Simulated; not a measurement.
# HoHgF4: a trial structure relaxed

Where does this trial cell of HoHgF4 go when cell and atoms are let free?

Computed with an electronic-structure code (DFT PBE, scalar-relativistic, plane waves, PAW; 4f electrons in the core of a trivalent norm-conserving potential, unless a step's input says otherwise).

## 1. The structure to begin with

The structure is cubic, space group F-43m (No. 216). Conventional cell: a = 7.067 Å, b = 7.067 Å, c = 7.067 Å, α = 90.00°, β = 90.00°, γ = 90.00°. Around Ho (site symmetry -43m) lie 12 F at 2.93 Å and 4 Hg at 3.06 Å. Around Hg (site symmetry -43m) lie 12 F at 2.93 Å and 4 Ho at 3.06 Å. F (site symmetry 3m) is surrounded by 6 F at 2.50 Å and 3 Hg at 2.93 Å and 3 Ho at 2.93 Å.

Coordinates:

```cif
data_structure
_symmetry_space_group_name_H-M 'F-43m'
_symmetry_Int_Tables_number 216
_cell_length_a 7.0666
_cell_length_b 7.0666
_cell_length_c 7.0666
_cell_angle_alpha 90.000
_cell_angle_beta 90.000
_cell_angle_gamma 90.000
_cell_volume 352.88
loop_
_atom_site_label
_atom_site_type_symbol
_atom_site_symmetry_multiplicity
_atom_site_Wyckoff_symbol
_atom_site_fract_x
_atom_site_fract_y
_atom_site_fract_z
_atom_site_occupancy
Ho1 Ho 4 c 0.25000 0.25000 0.25000 1
Hg1 Hg 4 a 0.00000 0.00000 0.00000 1
F1 F 16 e 0.62514 0.12514 0.12514 1
```

Recipe of the guess: species swapped into a database cell of TmInCu4 (F-43m, No. 216), with Ho on the Tm sites, Hg on the In sites and F on the Cu sites. Its size is a rough estimate.

## 2. A first look at the guess

Input file input.yaml:

```yaml
crystal:
  lattice:
    - [0.0, 3.5332825, 3.5332825]
    - [3.5332825, 0.0, 3.5332825]
    - [3.5332825, 3.5332825, 0.0]
  atoms:
    - { symbol: Ho, position: [0.75, 0.75, 0.75] }
    - { symbol: Hg, position: [0.0, 0.0, 0.0] }
    - { symbol: F, position: [0.37486205, 0.37486205, 0.87541384] }
    - { symbol: F, position: [0.87541384, 0.37486205, 0.37486205] }
    - { symbol: F, position: [0.37486205, 0.37486205, 0.37486205] }
    - { symbol: F, position: [0.37486205, 0.87541384, 0.37486205] }
basis:
  ecutwfc: 690
kpoints:
  mp_grid: { grid: [4, 4, 4] }
hamiltonian:
  xc: pbe
  pseudopotentials:
    kind: paw
    paw: { Ho: "pseudopotentials/pbe/nc/lanthanide_3plus/Ho.nc.paw" }
scf:
  occupations: { method: gaussian, width: 0.1 }
  lower_state_search: "off"
output:
  forces: true
  stress: true
  eigenvalues: true
```

The run is started by

```console
dft run input.yaml --threads 1 --pin off --max-ram 2560MiB --backend cpu --events-out ev --progress --plain --runs-dir out
```

The log of the run (excerpt; [...] marks lines left out):

```text
[...]
SCF converged after 12 iterations
Free energy (F): -18246.697128 eV
[...]
E sigma→0 (E₀):  -18246.664133 eV
Entropy (-TS):   -0.065991 eV (-10.999 meV/atom)
Fermi energy:    7.385804 eV
[...]
--- Forces (eV/Å), atoms counted from 1 ---
  atom   1  Ho    -0.00000000     0.00000000    -0.00000000
  atom   2  Hg    -0.00000000     0.00000000     0.00000000
  atom   3  F     -0.12221274    -0.12221274     0.12221274
  atom   4  F      0.12221274    -0.12221274    -0.12221274
  atom   5  F      0.12221274     0.12221274     0.12221274
  atom   6  F     -0.12221274     0.12221274    -0.12221274
[...]
--- Stress (GPa, compression-positive) ---
       -6.390407      -0.000000       0.000000
        0.000000      -6.390407      -0.000000
        0.000000      -0.000000      -6.390407
  P = ⅓ Tr σ = -6.3904 GPa (-63.904 kbar)
--- Band table (eV; the first three rows and the last of 8) ---
[...]
```

Run time: 9.9 s. Hardware: 1 thread of Intel Xeon at 2.70GHz, shared host; peak memory 0.38 GiB.

Read-out: pressure -6.4 GPa, largest force 0.21 eV/Å, gap on this mesh none (metal). A cheap, loose relaxation comes first.

(Continued in part 2 of 3.)
